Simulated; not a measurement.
Set up this calculation, as the native input.

```
Task                  : relaxation of cell and atoms
Functional            : PBEsol
Potentials or basis   : built-in PAW
Cutoff                : 420 eV (not typed: the program's choice for these potentials)
k mesh                : 6 × 6 × 6
Occupations           : fermi-dirac, width 0.05 eV
Spin                  : no spin polarisation
Target pressure       : 30 GPa
Target pressure (GPa) : 30
```

The system is In3Se.

```xyz
4
Lattice="4.8038 0.0000 0.0000 0.0000 4.8038 0.0000 0.0000 0.0000 4.8038" Properties=species:S:1:pos:R:3 pbc="T T T"
In    2.4019    2.4019    0.0000
In    2.4019    0.0000    2.4019
In    0.0000    2.4019    2.4019
Se    0.0000    0.0000    0.0000
```

The cell comes from a database or a generator and needn't be the stable form of this composition.

The input as run:

input.yaml

```yaml
crystal:
  lattice:
    - [4.803758, 0.0, 0.0]
    - [0.0, 4.803758, 0.0]
    - [0.0, 0.0, 4.803758]
  atoms:
    - { symbol: In, position: [0.5, 0.5, 0.0] }
    - { symbol: In, position: [0.5, 0.0, 0.5] }
    - { symbol: In, position: [0.0, 0.5, 0.5] }
    - { symbol: Se, position: [0.0, 0.0, 0.0] }
hamiltonian:
  xc: pbesol
  pseudopotentials: { kind: paw }
kpoints:
  mp_grid: { grid: [6, 6, 6] }
scf:
  occupations: { method: fermi_dirac, width: 0.05 }
output:
  forces: true
  stress: true
  eigenvalues: true
  write_density: true
  write_potential: true
  elf: true
  volumetric_format: npy
relax:
  f_tol: 0.01
  max_steps: 40
  cell: { stress_tol: 0.05, p_target: 30.0 }
```

Potentials or basis: built-in PAW.

Command:

```sh
$ dft run input.yaml --threads 2 --pin off --max-ram 5632MiB --backend cpu --events-out ev --progress --plain --runs-dir out
```

It gave:

* Relaxed volume: 18.55 Å³/atom
* Relaxed cell: a = 4.202 Å, b = 4.202 Å, c = 4.202 Å, α = 90.00°, β = 90.00°, γ = 90.00°
* Space group after relaxing (to 0.05 Å): Pm-3m (No. 221)
* Energy change on relaxing (the enthalpy is what falls): +455.3 meV/atom
* Ionic steps: 7
* Pressure after relaxing: 30.0 GPa
* Band gap on the k mesh: none (metal or under the smearing width)

Caveat: the volume moved by over 15 %; the plane-wave basis is chosen anew once the cell has moved, so the energies of steps on either side of that aren't comparable; the PAW data sets come from PBE, with cores solved anew for the run's functional, which leaves a small shift of forces and pressure.

It took 22 s on 2 threads of Arm Neoverse V1, with other jobs on the host, peak memory 0.43 GiB.
